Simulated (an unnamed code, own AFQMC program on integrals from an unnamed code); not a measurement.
# SiGeH2 (singlet): quantum Monte Carlo beside coupled cluster at distance Ge2–H4 = 3.422 Å, cc-pVDZ, part 2 of 2

unnamed code, Gaussian basis, and an in-house AFQMC program on its integrals; all values are calculated; cc-pVDZ, frozen cores. The steps go on from the part before.

### Step 12. CCSD(T) on UHF

The input, in.yaml:

```yaml
crystal:
  periodic: [false, false, false]
  atoms:
    - {symbol: Si, position_ang: [0.000000, -0.010181, 1.583414]}
    - {symbol: Ge, position_ang: [0.000000, -0.030113, -0.567179]}
    - {symbol: H, position_ang: [0.000000, 1.320372, 0.539948]}
    - {symbol: H, position_ang: [0.000000, 1.133444, -3.785287]}
basis:
  gaussian: {orbitals: cc-pVDZ}
magnetization: {spin_polarized: true, initial_magnetization: 0}
correlation: {method: ccsd_t, electrons: outside_noble_gas, hamiltonian_folder: ham}
```

Started as:

```bash
> dft run in.yaml --threads 1 --pin off --events-out ev --progress --plain --max-ram 1382MiB
```

Standard output (excerpt; [...] marks lines left out):

```text
Functional definition: HF
  name "HF"
  cite "Fock, Z. Phys. 61, 126 (1930) doi:10.1007/BF01340294"
  parent pbe
[...]
601 factors; integrals over basis functions are off by at most 1.3e-3 eV
[...]
mean field -64362.00726953 eV, -2365.2601410198 hartree, gradient 4.5e-6 eV, S^2 1.028604; 35 other end points of the search recorded, 0 dependent functions left out
determinant -64362.00726953 eV, -2365.2601410198 hartree, with singles and doubles -64366.92233264 eV, -2365.4407662576 hartree
determinant -64362.00423041 eV, -2365.2600293342 hartree, with singles and doubles -64366.89704349 eV, -2365.4398368983 hartree
determinant -64361.91669656 eV, -2365.2568125247 hartree, with singles and doubles -64367.03591646 eV, -2365.4449403860 hartree
determinant -64361.90701498 eV, -2365.2564567329 hartree, with singles and doubles -64367.03707194 eV, -2365.4449828492 hartree
[...]
determinant -64361.91669656 eV, -2365.2568125247 hartree, with singles and doubles -64367.04387936 eV, -2365.4452330171 hartree
determinant -64361.90701498 eV, -2365.2564567329 hartree, with singles and doubles -64367.04484459 eV, -2365.4452684888 hartree
determinant -64361.86224857 eV, -2365.2548115976 hartree, with singles and doubles -64367.05721359 eV, -2365.4457230410 hartree
determinant -64358.87478014 eV, -2365.1450241579 hartree, with singles and doubles -64366.64453413 eV, -2365.4305573507 hartree
19 core orbitals not correlated: weight in the atoms' cores, before any rotation towards them, 0.999 or more for the frozen orbitals, at most 0.001 for the correlated occupied ones
reference -64361.86224856 eV, -2365.2548115975 hartree; 5, 5 occupied and 31, 31 virtual orbitals, 601 factors
second order -4.39668040 eV of doubles, -0.00000000 eV of singles
cycle   1  -5.19496841 eV  change   -3.4e-6 eV  update   8.2e-6
perturbative correction -0.28535592 eV, -0.0104866365 hartree
Total energy: -64367.34257289 eV, -2365.4562098020 hartree
```

Run time: 44 s. Hardware: 1 thread of Arm Neoverse V2, shared host.

From the report: ⟨S²⟩ of the determinant 1.033 (pure singlet: 0.00); correlation -5.4803 eV; T1 0.026; largest double amplitude 0.14. The determinant is far from a pure spin state, so its energy mixes those of several spin states (harmless only where they are near-degenerate, as at dissociation).

This run also writes the integrals to the folder ham.

### Step 13. CCSDT(Q) on UHF

in.yaml: that of step 12 with these lines changed.

```diff
@@ -10,2 +10,2 @@
 magnetization: {spin_polarized: true, initial_magnetization: 0}
-correlation: {method: ccsd_t, electrons: outside_noble_gas, hamiltonian_folder: ham}
+correlation: {method: ccsdt_q, electrons: outside_noble_gas}
```

Launched as before.

Standard output (excerpt; [...] marks lines left out):

```text
Functional definition: HF
  name "HF"
  cite "Fock, Z. Phys. 61, 126 (1930) doi:10.1007/BF01340294"
  parent pbe
[...]
1070 factors; integrals over basis functions are off by at most 1.7e-7 eV
[...]
mean field -64362.00737867 eV, -2365.2601450305 hartree, gradient 2.2e-6 eV, S^2 1.028597; 35 other end points of the search recorded, 0 dependent functions left out
determinant -64362.00737867 eV, -2365.2601450305 hartree, with singles and doubles -64366.92243838 eV, -2365.4407701433 hartree
determinant -64362.00434216 eV, -2365.2600334411 hartree, with singles and doubles -64366.89716343 eV, -2365.4398413061 hartree
determinant -64361.91679006 eV, -2365.2568159606 hartree, with singles and doubles -64367.03601427 eV, -2365.4449439803 hartree
determinant -64361.90710955 eV, -2365.2564602084 hartree, with singles and doubles -64367.03717017 eV, -2365.4449864590 hartree
[...]
determinant -64361.90710955 eV, -2365.2564602084 hartree, with singles and doubles -64367.04494171 eV, -2365.4452720577 hartree
determinant -64361.86234105 eV, -2365.2548149965 hartree, with singles and doubles -64367.05731052 eV, -2365.4457266030 hartree
determinant -64358.87483698 eV, -2365.1450262467 hartree, with singles and doubles -64366.64461542 eV, -2365.4305603378 hartree
19 core orbitals not correlated: weight in the atoms' cores, before any rotation towards them, 0.999 or more for the frozen orbitals, at most 0.001 for the correlated occupied ones
reference -64361.86234105 eV, -2365.2548149964 hartree; 5, 5 occupied and 31, 31 virtual orbitals, 1070 factors
second order -4.39670858 eV of doubles, -0.00000000 eV of singles
cycle   1  -4.87880937 eV  change   -4.8e-1 eV  update   1.1e-1
[...]
cycle  38  -5.53340223 eV  change    2.5e-7 eV  update   5.3e-7
perturbative correction -0.03489609 eV, -0.0012824076 hartree
Total energy: -64367.43063937 eV, -2365.4594461853 hartree
```

Run time: 83 s. Hardware: 1 thread of Arm Neoverse V2, shared host; peak memory 0.31 GiB.

From the report: ⟨S²⟩ of the determinant 1.033 (pure singlet: 0.00); correlation -5.5683 eV; T1 0.032; largest double amplitude 0.25. The determinant is far from a pure spin state, so its energy mixes those of several spin states (harmless only where they are near-degenerate, as at dissociation).

### Step 14. Phaseless AFQMC, CISD trial on UHF

It reads the integrals that the CCSD(T) run on this determinant wrote.

Started as:

```bash
> afqmc ham --method phaseless --trial cisd --walkers 60 --populations 1 --least-time 40 --time-step 0.005 --steps-per-block 50 --equilibration-blocks 40 --max-blocks 300 --target-error 0.00076 --factor-cut 1e-05 --start spin_pure --seed 9353 --release-times 0.24,0.51,0.99,1.62,2.4 --release-step 0.03 --release-every 4 --taylor-order 6
```

Standard output:

```text
orbitals 36  electrons 5 5  factors 271 of 601
reference energy -2365.25481160 Eh
CCSD correlation -0.19091118 Eh in 18 cycles, weight of the determinant in the CISD state 0.8423
energy of the start -2365.435890 Eh
 block  time / (1/Eh)  mean weight  energy / Eh
     1     0.250  1.0023  -2365.437468
     2     0.500  0.9996  -2365.440532
     3     0.750  0.9997  -2365.443019
     4     1.000  0.9989  -2365.447102
     5     1.250  0.9988  -2365.448031
     6     1.500  1.0018  -2365.451135
     7     1.750  0.9995  -2365.456386
     8     2.000  0.9998  -2365.457707
     9     2.250  1.0003  -2365.458689
    10     2.500  1.0017  -2365.458936
    13     3.250  1.0002  -2365.465090
    19     4.750  1.0012  -2365.457486
    25     6.250  0.9992  -2365.457712
    31     7.750  0.9998  -2365.461419
    37     9.250  0.9986  -2365.459488
    43    10.750  0.9995  -2365.462221
    49    12.250  1.0007  -2365.456199
    55    13.750  1.0012  -2365.452621
    61    15.250  0.9996  -2365.452597
    67    16.750  1.0009  -2365.454986
    73    18.250  0.9973  -2365.464533
    79    19.750  1.0011  -2365.464744
    85    21.250  0.9999  -2365.462665
    91    22.750  1.0003  -2365.467402
    97    24.250  0.9986  -2365.457078
   103    25.750  1.0013  -2365.492969
   109    27.250  1.0016  -2365.451784
   115    28.750  0.9999  -2365.452614
   121    30.250  0.9997  -2365.458046
   127    31.750  0.9994  -2365.459980
   133    33.250  1.0002  -2365.458254
   139    34.750  0.9985  -2365.453292
   145    36.250  0.9982  -2365.451861
   151    37.750  0.9996  -2365.459122
   157    39.250  0.9992  -2365.466305
   163    40.750  1.0004  -2365.461723
   169    42.250  1.0012  -2365.458138
   175    43.750  0.9990  -2365.456216
   181    45.250  0.9996  -2365.456623
   187    46.750  0.9996  -2365.463647
   193    48.250  0.9988  -2365.458159
   199    49.750  1.0001  -2365.455508
   205    51.250  1.0015  -2365.451377
   211    52.750  1.0006  -2365.451943
   217    54.250  0.9982  -2365.459414
   223    55.750  1.0026  -2365.458235
   229    57.250  1.0003  -2365.454982
   235    58.750  1.0011  -2365.454903
   241    60.250  1.0036  -2365.458984
   247    61.750  1.0007  -2365.464635
   253    63.250  0.9991  -2365.465570
   259    64.750  1.0004  -2365.462397
   265    66.250  0.9978  -2365.461403
blocks merged  error / Eh  count
     1  0.000369  230
     2  0.000471  115
     4  0.000611  57
     8  0.000745  28
    16  0.000841  14
released: time / (1/Eh)  energy / Eh  error  mean overlap
  0.24  -2365.458702  0.000720  0.9966
  0.51  -2365.458705  0.000642  1.0061
  0.99  -2365.459689  0.000629  1.0076
  1.62  -2365.459917  0.000799  1.0036
  2.40  -2365.460362  0.000813  1.0077
energy -2365.458680 +/- 0.000745 Eh
```

Energy -64367.4098 ± 0.0203 eV. Caveats: constraint bias not in the error.

### Step 15. AFQMC on the ladder

On the UHF determinant, counted from CCSDT(Q) (a yardstick, not exact):

```csv
level,energy (eV),from CCSDT(Q) (kJ/mol),statistical error (kJ/mol)
HF,-64361.8622,+537.3,
MP2,-64366.2589,+113.1,
CCSD,-64367.0572,+36.0,
CCSD(T),-64367.3426,+8.5,
CCSDT(Q),-64367.4306,0.0,
"Phaseless AFQMC, CISD trial, step 0.005, 60 walkers",-64367.4098,+2.0,2.0
```

The functionals' totals stand on their own zeros and serve differences with other points: PBE -64409.901 eV; r2SCAN -64421.333 eV; PBE0 -64411.944 eV; B3LYP -64424.211 eV; wB97M-V -64418.402 eV; B2PLYP -64407.417 eV.

### Step 16. Outcome

The summary covers parts 1 to 2.

| quantity | value |
| --- | --- |
| CCSD(T) on UHF from CCSDT(Q) | +8.5 kJ/mol |
| Phaseless AFQMC, CISD trial on UHF from CCSDT(Q) | +2.0 ± 2.0 kJ/mol |

In words: On UHF the phaseless walk with the CISD trial lies +2.0 kJ/mol from CCSDT(Q), within three error bars. Error bars are statistical and leave out the constraint, the time step and what remains of the start.
